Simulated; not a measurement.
# TiSe: a series of runs, part 2 of 2

Aim: follow a series of runs on TiSe and read the state that each reaches.

DFT PBE+U, scalar-relativistic, plane waves, PAW. Earlier steps stand in the parts before.

## (4) O -> Se on all its sites, cell and atoms relaxed

input.yaml

```yaml
crystal:
  lattice:
    - [6.8319289991, 0.0, 0.0]
    - [-3.4159644996, 5.9166240701, 0.0]
    - [0.0, 0.0, 3.775088749]
  atoms:
    - { symbol: Ti, position: [0.6666666667, 0.3333333333, 0.5], spin: 1.8 }
    - { symbol: Ti, position: [0.3333333333, 0.6666666667, 0.5], spin: 1.8 }
    - { symbol: Ti, position: [0.0, 0.0, 0.0], spin: -1.72 }
    - { symbol: Se, position: [0.6155801098, 0.6155801098, 0.0] }
    - { symbol: Se, position: [0.3844198902, 0.0, 0.0] }
    - { symbol: Se, position: [0.0, 0.3844198902, 0.0] }
basis:
  ecutwfc: 420
kpoints:
  mp_grid: { grid: [6, 6, 10] }
hamiltonian:
  xc: pbe
  hubbard: { sites: [{ species: Ti, l: d, u_eff: 4.0 }] }
scf:
  occupations: { method: gaussian, width: 0.01 }
output:
  forces: true
  stress: true
  eigenvalues: true
  populations: true
  write_density: true
  write_potential: true
  elf: true
  volumetric_format: npy
magnetization:
  spin_polarized: true
relax:
  adjacent_minimum: "off"
  f_tol: 0.01
  max_steps: 60
  cell: { stress_tol: 0.1 }
```

Run with:

```
> dft run input.yaml --threads 1 --pin off --max-ram 2560MiB --backend cpu --events-out ev --progress --plain --runs-dir out
```

What it wrote:

```text
Warning: RAYON_NUM_THREADS=1 ignored (pool sized by the plan → 1); use --threads N
Ti: projections on atomic orbitals take those of the free atom [Ne] 3s2 3p6 3d2 4s2, of charge +0.00 (hamiltonian.pseudopotentials.projection_atoms); the dataset's partial waves leave at most 4.1e-7 of an orbital's norm unspanned inside its sphere
Se: projections on atomic orbitals take those of the free atom [Ar] 3d10 4s2 4p4, of charge +0.00 (hamiltonian.pseudopotentials.projection_atoms); the dataset's partial waves leave at most 2.3e-6 of an orbital's norm unspanned inside its sphere
Engine: dft, x86_64-unknown-linux-gnu
Pseudopotentials: kind: paw
Pseudopotential: Ti, paw, valence charge 12, recommended cutoff 420 eV (normal), Ti.paw
Pseudopotential: Se, paw, valence charge 16, recommended cutoff 420 eV (normal), Se.paw
Functional definition: PBE
  parameter kappa = 0.804
  parameter beta = 0.06672455060314922
  exchange = pbe_x(kappa = kappa, mu = beta*pi^2/3)
  correlation = pbe_c(beta = beta)
Crystal: 6 atoms, lattice volume = 152.596 Å³
Basis set: ecut = 420 eV, 2977 PW (Γ), exchange–correlation on 96×96×54 points (8 copies of the dense FFT grid, shifted against one another)
Bands: 54, of which v1, the nominal top of the filled ones, is band 42 counted from 1 (41 counted from 0)
Symmetry: 12 space group operations
Space group: P-62m (ITA 189), of the structure as read, at distance tolerance 5.3e-5 Å
Magnetic group: BNS 189.221 (UNI 1451), of the structure as read, at distance tolerance 5.3e-5 Å
k-points: 42 of 360 (time reversal used)
Non-local potential: Ti, projectors of the file, l = 0: 3, l = 1: 2, l = 2: 3, l = 3: 1
Non-local potential: Se, projectors of the file, l = 0: 2, l = 1: 2, l = 2: 3, l = 3: 1
PAW form: soft (Blöchl's): semilocal exchange-correlation on the pseudo side does not see the compensation charge
PAW one-centre angular grid: Ti, 590 points (default); XC on 64 Gauss nodes
PAW one-centre angular grid: Se, 590 points (default); XC on 64 Gauss nodes
Initial density: superposition of atomic densities (chi_scale 0.1, normalization cell, long waves kept (reshape's long-wave potential 0.02 eV rms))
Starting moments: Σ|m| = 5.32 μB on 3 of 6 sites
Initial wavefunctions: pseudopotential atomic-orbital guess
Functional: x = pbe(κ = 0.804, μ = 0.2195149727645171), c = pbe(β = 0.06672455060314922)
SCF iter   1: F=—  HF=-23902.309986 eV  |F-HF|=—  |Δ(HF+E_count)|=         —  Δρ=6.75e-2 (↑5.09e-2 ↓6.75e-2)  dr2=2.44e1  dr2_m=1.60e0  M=1.144 μB ∫|m|=8.118 μB  β_m=1.00  ethr=3.10e-3  ⟨swp⟩=5.3  Hψ=13999  notcnv=0  defer=15
preconditioner: auto → Kerker (q_TF=auto, 2.470 Å⁻¹)  [metal: Δε(μ)=0.001 eV  Ē_g=5.735 eV  σ=0.010 eV  W_gap=0.05  n_scr=32 (ndim 8)  ℏωp=16.5 eV  f_vac=0.000  D(μ)=14.56/eV (n_scr^D=178)]
spin=Collinear: Kerker preconditioning applied to the charge; magnetization (m = ρ↑ − ρ↓) channel mixes plain (no charge-response kernel on spin).
SCF iter   2: F=—  HF=-23899.987717 eV  |F-HF|=—  |Δ(HF+E_count)|=    2.32e0  Δρ=2.48e-2 (↑2.48e-2 ↓2.26e-2)  dr2=3.22e0  dr2_m=2.66e-1  M=1.584 μB ∫|m|=7.408 μB  β_m=0.30  ethr=3.10e-3  ⟨swp⟩=3.0  Hψ=9661  notcnv=0  defer=487
SCF iter   3: F=—  HF=-23900.033644 eV  |F-HF|=—  |Δ(HF+E_count)|=   4.59e-2  Δρ=2.55e-2 (↑2.55e-2 ↓1.89e-2)  dr2=2.45e0  dr2_m=3.54e-1  M=0.602 μB ∫|m|=6.897 μB  β_m=0.30  ethr=3.10e-3  ⟨swp⟩=2.4  Hψ=5564  notcnv=0  defer=498
SCF iter   4: F=—  HF=-23900.461465 eV  |F-HF|=—  |Δ(HF+E_count)|=   4.28e-1  Δρ=1.92e-2 (↑1.92e-2 ↓1.48e-2)  dr2=8.05e-1  dr2_m=2.15e-1  M=0.928 μB ∫|m|=6.784 μB  β_m=0.30  ethr=2.91e-3  ⟨swp⟩=2.2  Hψ=5283  notcnv=0  defer=485
SCF iter   5: F=—  HF=-23901.015642 eV  |F-HF|=—  |Δ(HF+E_count)|=   5.54e-1  Δρ=3.78e-2 (↑1.91e-2 ↓3.78e-2)  dr2=5.29e0  dr2_m=6.89e-1  M=2.623 μB ∫|m|=6.623 μB  β_m=0.30  ethr=9.58e-4  ⟨swp⟩=3.3  Hψ=8661  notcnv=0  defer=468
SCF iter   6: F=—  HF=-23901.068697 eV  |F-HF|=—  |Δ(HF+E_count)|=   5.31e-2  Δρ=1.71e-2 (↑9.65e-3 ↓1.71e-2)  dr2=1.24e0  dr2_m=1.49e-1  M=2.062 μB ∫|m|=6.586 μB  β_m=0.30  ethr=9.58e-4  ⟨swp⟩=2.7  Hψ=5662  notcnv=0  defer=520
SCF iter   7: F=—  HF=-23901.274024 eV  |F-HF|=—  |Δ(HF+E_count)|=   2.05e-1  Δρ=9.34e-3 (↑9.34e-3 ↓9.12e-3)  dr2=1.89e-1  dr2_m=8.02e-2  M=1.708 μB ∫|m|=6.547 μB  β_m=1.00  ethr=9.58e-4  ⟨swp⟩=2.4  Hψ=5276  notcnv=0  defer=525
SCF iter   8: F=—  HF=-23901.646928 eV  |F-HF|=—  |Δ(HF+E_count)|=   3.73e-1  Δρ=9.33e-3 (↑9.33e-3 ↓7.41e-3)  dr2=5.30e-1  dr2_m=2.40e-2  M=1.994 μB ∫|m|=6.460 μB  β_m=0.30  ethr=2.25e-4  ⟨swp⟩=3.3  Hψ=8242  notcnv=0  defer=458
SCF iter   9: F=—  HF=-23901.975895 eV  |F-HF|=—  |Δ(HF+E_count)|=   3.29e-1  Δρ=1.31e-2 (↑1.31e-2 ↓7.89e-3)  dr2=6.90e-1  dr2_m=3.37e-2  M=2.000 μB ∫|m|=6.408 μB  β_m=0.30  ethr=2.25e-4  ⟨swp⟩=2.7  Hψ=5586  notcnv=0  defer=411
Mixer restart at iter 9: flushing history
spin-set hold released at iteration 9 (site moments contracting): the magnetisation degrees of freedom join the quasi-Newton model from the next iteration; the mixer history was flushed
[... 21 lines left out ...]
SCF iter  26: F=—  HF=-23900.864104 eV  |F-HF|=—  |Δ(HF+E_count)|=         —  Δρ=1.43e-2 (↑2.95e-5 ↓1.43e-2)  dr2=1.75e-1  dr2_m=7.18e-2  M=2.006 μB ∫|m|=6.231 μB  ethr=5.95e-5  ⟨swp⟩=2.4  Hψ=5742  notcnv=0  defer=332
Mixer restart at iter 26: flushing history
SCF iter  27: F=—  HF=-23902.425925 eV  |F-HF|=—  |Δ(HF+E_count)|=         —  Δρ=1.12e-6 (↑1.12e-6 ↓9.51e-7)  dr2=2.21e-8  dr2_m=1.30e-10  M=2.000 μB ∫|m|=6.170 μB  β_m=0.96  ethr=2.61e-11  ⟨swp⟩=3.1  Hψ=11815  notcnv=0  defer=327
SCF iter  28: F=—  HF=-23902.425925 eV  |F-HF|=—  |Δ(HF+E_count)|=   1.21e-9  Δρ=6.76e-7 (↑6.72e-7 ↓6.76e-7)  dr2=1.03e-8  dr2_m=4.41e-11  M=2.000 μB ∫|m|=6.170 μB  β_m=0.93  ethr=2.61e-11  ⟨swp⟩=2.0  Hψ=8398  notcnv=0  defer=327
SCF iter  29: F=-23902.425925 eV  HF=-23902.425925 eV  |F-HF|=2.04e-9  |Δ(HF+E_count)|=  4.37e-11  Δρ=4.94e-7 (↑4.94e-7 ↓4.36e-7)  dr2=5.85e-9  dr2_m=7.93e-12  M=2.000 μB ∫|m|=6.170 μB  ethr=1.23e-11  ⟨swp⟩=9.8  Hψ=27281  notcnv=0
SCF 1 converged in 29 iterations: F = -23902.425925 eV  dr2 = 5.85e-9
relax step   1: F+E_penalty+E_count = -23902.42592454 eV  Δ(F+E_penalty+E_count) = +0.000e0 eV  max|allowed force component| = 5.323e-4 eV/Å  Δτ_max = 0.0000 Å  P = +0.003 GPa  Ω = 152.596 Å³  (29 SCF iters, dr2 threshold 1.00e-7 eV, accepted)
Initial density: handed on by an earlier stage of this run
Starting moments: Σ|m| = 5.32 μB on 3 of 6 sites; this step starts from the density that it was given
Initial wavefunctions: pseudopotential atomic-orbital guess (no wavefunctions were taken with the density)
iter 1 solved again at ethr=2.60e-8 eV; its pass at ethr=3.10e-3 eV (dr2=2.19e-5 eV) is discarded
SCF iter   1: F=—  HF=-23902.425918 eV  |F-HF|=—  |Δ(HF+E_count)|=         —  Δρ=5.36e-7 (↑5.36e-7 ↓4.69e-7)  dr2=6.21e-9  dr2_m=1.81e-11  M=2.000 μB ∫|m|=6.170 μB  β_m=0.30  ethr=2.60e-8  ⟨swp⟩=3.2  Hψ=27990  notcnv=0
preconditioner: auto → Resta (q_TF=auto, 2.470 Å⁻¹)  ε∞=5.8  [insulator: Δε(μ)=0.141 eV  Ē_g=7.527 eV  σ=0.010 eV  W_gap=1.00  n_scr=32 (ndim 8)  ℏωp=16.5 eV  f_vac=0.049  D(μ)=0.00/eV (n_scr^D=0)  ε∞_Penn≈5.8]
spin=Collinear: Resta preconditioning applied to the charge; magnetization (m = ρ↑ − ρ↓) channel mixes plain (no charge-response kernel on spin).
SCF iter   2: F=—  HF=-23902.425925 eV  |F-HF|=—  |Δ(HF+E_count)|=   6.23e-6  Δρ=4.12e-7 (↑4.12e-7 ↓3.81e-7)  dr2=3.72e-9  dr2_m=4.90e-12  M=2.000 μB ∫|m|=6.170 μB  β_m=0.49  ethr=7.39e-12  ⟨swp⟩=3.0  Hψ=8773  notcnv=0
SCF iter   3: F=—  HF=-23902.425925 eV  |F-HF|=—  |Δ(HF+E_count)|=  3.20e-10  Δρ=3.05e-7 (↑3.05e-7 ↓2.37e-7)  dr2=1.36e-9  dr2_m=7.80e-12  M=2.000 μB ∫|m|=6.170 μB  β_m=0.60  ethr=4.42e-12  ⟨swp⟩=1.9  Hψ=4912  notcnv=0
SCF iter   4: F=-23902.425925 eV  HF=-23902.425925 eV  |F-HF|=5.82e-11  |Δ(HF+E_count)|=  4.55e-10  Δρ=9.80e-8 (↑9.80e-8 ↓9.01e-8)  dr2=8.83e-11  dr2_m=1.47e-12  M=2.000 μB ∫|m|=6.170 μB  ethr=1.00e-12  ⟨swp⟩=4.3  Hψ=20872  notcnv=0
SCF 2 converged in 4 iterations: F = -23902.425925 eV  dr2 = 8.83e-11
relax step   2: F+E_penalty+E_count = -23902.42592454 eV  Δ(F+E_penalty+E_count) = -2.488e-9 eV  max|allowed force component| = 5.441e-4 eV/Å  Δτ_max = 0.0000 Å  P = +0.003 GPa  Ω = 152.596 Å³  stress off target by 3.42e-3 GPa  SCF on the basis re-selected at this cell (its energy is not comparable with the rows above)  (4 SCF iters)
basis re-selected at this cell: Δ(F+E_penalty+E_count) = -2.488e-9 eV, ΔP = -0.000 GPa vs the last step (what re-selecting the basis moved, of the pressure what is left beyond the Pulay correction that the steps carried, after the strain that the cell walked since its last selection, with what the two solves' SCF thresholds leave and, on support functions, any second-order correction that the steps lacked; it is no measure of the basis error at this ecutwfc). This SCF's stress stands 3.42e-3 GPa from its target on what of the cell is left free (relax.cell.stress_tol is 1.00e-1 GPa) and its largest allowed force component is 5.44e-4 eV/Å (relax.f_tol is 1.00e-2 eV/Å): within both
WARN: an SCF from ferrimagnetic starting moments (-1.80, 1.80, -1.72, 0.00, 0.00, 0.00 Bohr magnetons, atom by atom) was not made, by what the run has read of turns of its moments that order reads lower: the deck asks for what bars it, or types moments that do (magnetization.spin_polarized, in the input reference, names some of the keys), or the run goes by scf.lower_state_search: light, the default, which as a rule tries one only behind a close that has lost an order of both signs, or on which an open d or half-filled 4f shell of a PAW file has lost a moment that was set nearer to Hund's than to what is left; or, under a Hubbard U, one that names an f shell that the input leaves bare beside given moments, or a larger moment for a shell of low spin that is given one. standard, with a start from the atoms, tries one behind each close (in a relaxation, ahead of its steps or at their end). To set out from that order, type those moments (crystal.atoms[].spin; where shells were raised to Hund's moment, beside crystal.symmetry.detect: false) under scf.lower_state_search: light. The bands of the close that named these starting moments, or of the one ahead of a search that led to it (under cold or Methfessel-Paxton smearing those of the Gaussian ahead of it) read a cost of -23.26 meV for the turn to them, carried on from a small turn (-23.26 by the pairs of d shells alone)
SCF converged after 4 iterations
Magnetization: 2.0000 μB (43.0000 up, 41.0000 down)
Absolute magnetization: 6.1274 μB (∫|ρ↑−ρ↓|, with the PAW one-centre terms)
Spin contamination: 1.9978 ħ² per cell (⟨S²⟩ above its minimum at these occupations)
Per-site moments (μB) at R_I (Å): [(1.6375965469790645, 1.1722515438420993), (1.6375965469790634, 1.172251543842099), (-1.5671219988545841, 1.0833608757239355), (-0.026093797680131998, 1.0833608757239357), (-0.026093797680131932, 1.0833608757239355), (-0.026093797680132244, 1.0833608757239357)]
Free energy (F): -23902.425925 eV
Harris-Foulkes:  -23902.425925 eV  (|F-HF|=5.82e-11)
Internal energy: -23902.425925 eV  (E = F + TS)
E sigma→0 (E₀):  -23902.425925 eV
Fermi energy:    8.556927 eV
--- Per-component energies (eV) ---
  E_band       = -1787.651952
  E_kinetic    = 1168.056692
  E_local      = -10930.051761  (includes V_loc(G=0)·N_el)
  E_nonlocal   = -1750.489348
  E_hartree    = 5124.432907
  E_xc         = -601.644670
  E_vxc        = -655.554454  (∫ρ·V_xc dr)
  E_hubbard    = 3.764512  (on-site DFT+U / exact-exchange correction)
  E_vhub       = -7.915869  (the Hubbard potential's part of the band-sum identity)
  E_paw        = -8881.270516  (= ΣΔE_a)
  E_vpaw       = 139.438618  (= ΣTr[D̂ρ^β])
  E_aug_tail   = -0.001399  (compensation charges beyond the density's cutoff)
  E_ewald      = -8035.222342
  E_smearing   = -0.000000  (= −TS)
  E_closure    = 0.000000  (closes the sum)
  Σ components = -23902.425925   (vs F -23902.425925, Δ=0.00e0)
--- Forces (eV/Å), atoms counted from 1 ---
  atom   1  Ti    -0.00000000     0.00000000     0.00000000
  atom   2  Ti    -0.00000000    -0.00000000     0.00000000
  atom   3  Ti     0.00000000    -0.00000000     0.00000000
  atom   4  Se     0.00027206     0.00047122     0.00000000
  atom   5  Se    -0.00054411    -0.00000000     0.00000000
  atom   6  Se     0.00027206    -0.00047122     0.00000000
  max |Σ_I F_I| component: 4.41e-17 eV/Å
--- Stress (GPa, compression-positive) ---
        0.003422       0.000000       0.000000
        0.000000       0.003422       0.000000
        0.000000      -0.000000       0.002862
  P = ⅓ Tr σ = 0.0032 GPa (0.032 kbar)
--- Band table (eV; the first three rows and the last of 84) ---
  k-point 0 ↑: bands = ["-49.3256", "-49.3239", "-47.8923", "-38.7411", "-38.7406", "-38.7406", "-38.7400", "-38.7400", "-38.7397", "-38.7369", "-38.7369", "-38.7367", "-38.7327", "-38.7327", "-38.7326", "-38.7295", "-38.7294", "-38.7294", "-25.9994", "-25.9968", "-25.4009", "-25.4009", "-25.3902", "-25.3902", "-24.5015", "-24.5015", "-23.5757", "-4.9692", "-4.1112", "-4.1112", "3.2510", "4.2993", "4.2993", "5.0194", "5.9321", "5.9321", "6.7952", "6.7952", "6.8405", "7.2690", "7.2690", "8.4864", "8.4864", "8.6463", "9.5834", "10.0381", "10.0381", "10.3364", "11.3735", "11.4758", "11.4758", "11.6271", "11.6271", "12.9526"]
  k-point 1 ↑: bands = ["-49.3255", "-49.3240", "-47.8923", "-38.7411", "-38.7406", "-38.7406", "-38.7400", "-38.7400", "-38.7397", "-38.7369", "-38.7369", "-38.7367", "-38.7327", "-38.7327", "-38.7326", "-38.7295", "-38.7295", "-38.7295", "-26.0018", "-25.9990", "-25.4006", "-25.4006", "-25.3899", "-25.3899", "-24.5013", "-24.5013", "-23.5778", "-4.9225", "-4.0757", "-4.0757", "3.3321", "4.3475", "4.3475", "5.0820", "5.9012", "5.9012", "6.1875", "6.4253", "6.4253", "7.4635", "7.4635", "8.4482", "8.4482", "9.1795", "9.6769", "10.0923", "10.0923", "10.3728", "11.2600", "11.2600", "11.4804", "11.6655", "11.6655", "12.7617"]
  k-point 2 ↑: bands = ["-49.3254", "-49.3241", "-47.8920", "-38.7410", "-38.7408", "-38.7408", "-38.7400", "-38.7400", "-38.7397", "-38.7369", "-38.7369", "-38.7367", "-38.7325", "-38.7325", "-38.7324", "-38.7295", "-38.7295", "-38.7295", "-26.0081", "-26.0051", "-25.3996", "-25.3996", "-25.3891", "-25.3891", "-24.5008", "-24.5008", "-23.5834", "-4.7949", "-3.9816", "-3.9816", "3.5581", "4.4772", "4.4772", "5.1036", "5.2771", "5.5244", "5.5244", "6.1856", "6.1856", "7.5901", "7.5901", "8.3204", "8.3204", "9.9140", "9.9470", "10.2338", "10.2338", "10.4679", "10.9246", "10.9246", "11.7484", "11.7486", "11.7486", "12.4507"]
  k-point 41 ↓: bands = ["-49.4242", "-47.7917", "-47.7917", "-38.7519", "-38.7519", "-38.7519", "-38.7473", "-38.7473", "-38.7470", "-38.7359", "-38.7358", "-38.7358", "-38.7343", "-38.7343", "-38.7341", "-38.7338", "-38.7338", "-38.7338", "-25.7498", "-25.7498", "-25.6965", "-25.5341", "-25.5341", "-23.3059", "-23.2992", "-23.2992", "-23.2923", "-4.0707", "-4.0707", "-3.8471", "3.9267", "3.9267", "4.6900", "4.6954", "4.6954", "4.9858", "6.3318", "6.3318", "6.3557", "6.5334", "6.5334", "9.7075", "10.6015", "10.6015", "11.5435", "11.6721", "11.6721", "11.8706", "11.9601", "11.9601", "12.1588", "12.1588", "12.7427", "13.1749"]
Occupation matrices written to <dir>
--- Relaxed structure (1 steps of the walk, 1 accepted, 1 SCFs on fresh bases) ---
  F+E_penalty+E_count = -23902.42592454 eV   max|allowed force component| = 5.441e-4 eV/Å   (the final SCF, on the basis selected at the relaxed cell)
  cell:  # Å, volume = 152.5965 Å³
    - [6.831928999116054, 2.8867557654899213e-11, 0.0]
    - [-3.415964499583027, 5.916624070071663, 0.0]
    - [0.0, 0.0, 3.775088749]
  atoms:
    - { symbol: Ti, position: [0.6666666666666667, 0.3333333333333333, 0.49999999999999994] }
    - { symbol: Ti, position: [0.3333333333333333, 0.6666666666666667, 0.49999999999999994] }
    - { symbol: Ti, position: [0.0, 0.0, 0.0] }
    - { symbol: Se, position: [0.6155801098, 0.6155801098, 0.0] }
    - { symbol: Se, position: [0.38441989019999995, 0.0, 0.0] }
    - { symbol: Se, position: [2.7755575615628914e-17, 0.3844198902, 0.0] }
--- Löwdin populations: 6 sites ---
  site symbol       q [e]    m [muB]
     0     Ti     11.1017     2.0058
     1     Ti     11.1017     2.0058
     2     Ti     11.0760    -1.9795
     3     Se     16.7920    -0.0408
     4     Se     16.7920    -0.0408
     5     Se     16.7920    -0.0408
  spilling = 0.004102 (of n_electrons = 84.000000)
```

Caution: the run may have ended on a state that is not the lowest.

Wall time 5.3 min (1 thread of Intel Xeon at 2.70GHz, shared host); peak memory 1.1 GiB.

Density in a lattice plane of the grid's cell (edges 6.83 and 6.83 Å, at 0.000 of the third edge), which holds Ti and Se.

Values in e/Å³, 12 rows by 12 columns:
```
 3.87  0.32  0.31  1.07  5.94  1.91  0.32  0.07  0.05  0.09  0.31  3.67
 0.11  0.08  0.21  0.47  0.56  0.29  0.10  0.10  0.21  0.31  0.31  0.31
 0.04  0.05  0.10  0.16  0.14  0.10  0.16  0.49  1.07  0.79  0.31  0.09
 0.04  0.07  0.10  0.10  0.08  0.15  0.58  7.46 15.02  1.07  0.21  0.05
 0.17  0.32  0.28  0.14  0.10  0.29  1.88 25.51  7.46  0.49  0.10  0.07
 1.21  1.75  0.56  0.16  0.10  0.31  1.09  1.88  0.58  0.16  0.10  0.32
28.63  6.02  0.48  0.10  0.07  0.17  0.31  0.29  0.15  0.10  0.29  1.91
16.86  1.15  0.22  0.05  0.04  0.07  0.10  0.10  0.08  0.14  0.56  5.94
 0.82  0.32  0.09  0.04  0.05  0.10  0.16  0.14  0.10  0.16  0.47  1.07
 0.32  0.32  0.10  0.09  0.22  0.48  0.56  0.28  0.10  0.10  0.21  0.31
 3.75  3.77  0.32  0.32  1.15  6.02  1.75  0.32  0.07  0.05  0.08  0.32
10.30  3.75  0.32  0.82 16.86 28.63  1.21  0.17  0.04  0.04  0.11  3.87
```
Columns run along the first of these edges and rows up along the second, over one cell in 12 and 12 even steps from the bottom left corner. Atoms in the plane (fractional): Ti at (0.00, 0.00), Se at (0.62, 0.62), Se at (0.38, 0.00), Se at (0.00, 0.38).

ELF in the same plane.

Values, 12 rows by 12 columns:
```
0.59 0.08 0.71 0.78 0.57 0.76 0.69 0.13 0.09 0.15 0.07 0.53
0.02 0.15 0.65 0.74 0.79 0.69 0.18 0.24 0.65 0.72 0.20 0.07
0.02 0.09 0.23 0.40 0.40 0.17 0.41 0.73 0.78 0.84 0.72 0.15
0.05 0.12 0.17 0.16 0.10 0.41 0.78 0.55 0.37 0.78 0.65 0.09
0.52 0.69 0.70 0.40 0.16 0.69 0.76 0.22 0.55 0.73 0.24 0.13
0.76 0.77 0.79 0.40 0.17 0.69 0.77 0.76 0.78 0.41 0.18 0.69
0.21 0.57 0.73 0.23 0.12 0.52 0.69 0.69 0.41 0.17 0.69 0.76
0.34 0.78 0.65 0.10 0.04 0.12 0.17 0.16 0.10 0.40 0.79 0.57
0.84 0.70 0.17 0.03 0.10 0.23 0.40 0.40 0.16 0.40 0.74 0.78
0.22 0.08 0.02 0.17 0.65 0.73 0.79 0.70 0.17 0.23 0.65 0.71
0.52 0.59 0.08 0.70 0.78 0.57 0.77 0.69 0.12 0.09 0.15 0.08
0.00 0.52 0.22 0.84 0.34 0.21 0.76 0.52 0.05 0.02 0.02 0.59
```
Columns run along the first of these edges and rows up along the second, over one cell in 12 and 12 even steps from the bottom left corner. Atoms in the plane (fractional): Ti at (0.00, 0.00), Se at (0.62, 0.62), Se at (0.38, 0.00), Se at (0.00, 0.38).

Both are smooth fields of the valence electrons: close to the nuclei they are not physical.

Spin density (up less down) in a lattice plane of the grid's cell (edges 6.83 and 6.83 Å, at 0.000 of the third edge), which holds Ti and Se.

Values in e/Å³, 12 rows by 12 columns:
```
-0.12  0.01  0.00  0.01 -0.01  0.00  0.00  0.00  0.00  0.00  0.01 -0.10
 0.00  0.00  0.00 -0.01  0.00  0.00  0.00  0.00  0.00  0.00  0.00  0.01
 0.00  0.00  0.00  0.00  0.00  0.00  0.00 -0.01  0.01  0.02  0.00  0.00
 0.00  0.00  0.00  0.00  0.00  0.00  0.00 -0.01  0.01  0.01  0.00  0.00
 0.00  0.00  0.00  0.00  0.00  0.00  0.00  0.01 -0.01 -0.01  0.00  0.00
 0.00  0.00  0.00  0.00  0.00  0.00  0.00  0.00  0.00  0.00  0.00  0.00
 0.01 -0.01 -0.01  0.00  0.00  0.00  0.00  0.00  0.00  0.00  0.00  0.00
 0.01  0.01  0.00  0.00  0.00  0.00  0.00  0.00  0.00  0.00  0.00 -0.01
 0.02  0.00  0.00  0.00  0.00  0.00  0.00  0.00  0.00  0.00 -0.01  0.01
 0.01  0.01  0.00  0.00  0.00 -0.01  0.00  0.00  0.00  0.00  0.00  0.00
-0.12 -0.10  0.01  0.00  0.01 -0.01  0.00  0.00  0.00  0.00  0.00  0.01
-1.56 -0.12  0.01  0.02  0.01  0.01  0.00  0.00  0.00  0.00  0.00 -0.12
```
Columns run along the first of these edges and rows up along the second, over one cell in 12 and 12 even steps from the bottom left corner. Atoms in the plane (fractional): Ti at (0.00, 0.00), Se at (0.62, 0.62), Se at (0.38, 0.00), Se at (0.00, 0.38).

The highest ELF values outside the cores: 0.84 on the Se–Ti line, 1.0 Å from Se; 0.82 in the shell around Se, 1.0 Å from Se.

## (5) The runs at a glance

This closing draws on all 2 parts.

| step | level | volume (Å³/atom) | pressure (GPa) | gap on the mesh (eV) | largest spin moment (μB) | time |
| --- | --- | --- | --- | --- | --- | --- |
| 2 | PBE+U, scalar-relativistic | 16.545 | 31.6 | metal | 0.26 | 3.2 min |
| 3 | PBE+U, scalar-relativistic | 25.433 | 0.0 | 0.14 | 1.64 | 11 min |
| 4 | PBE+U, scalar-relativistic | 25.433 | 0.0 | 0.14 | 1.64 | 5.3 min |

A relaxation can end in another state than it starts from.

Each row holds for the state that its run reached, which need not be the ground state, so the rows aren't joined into a trend here.
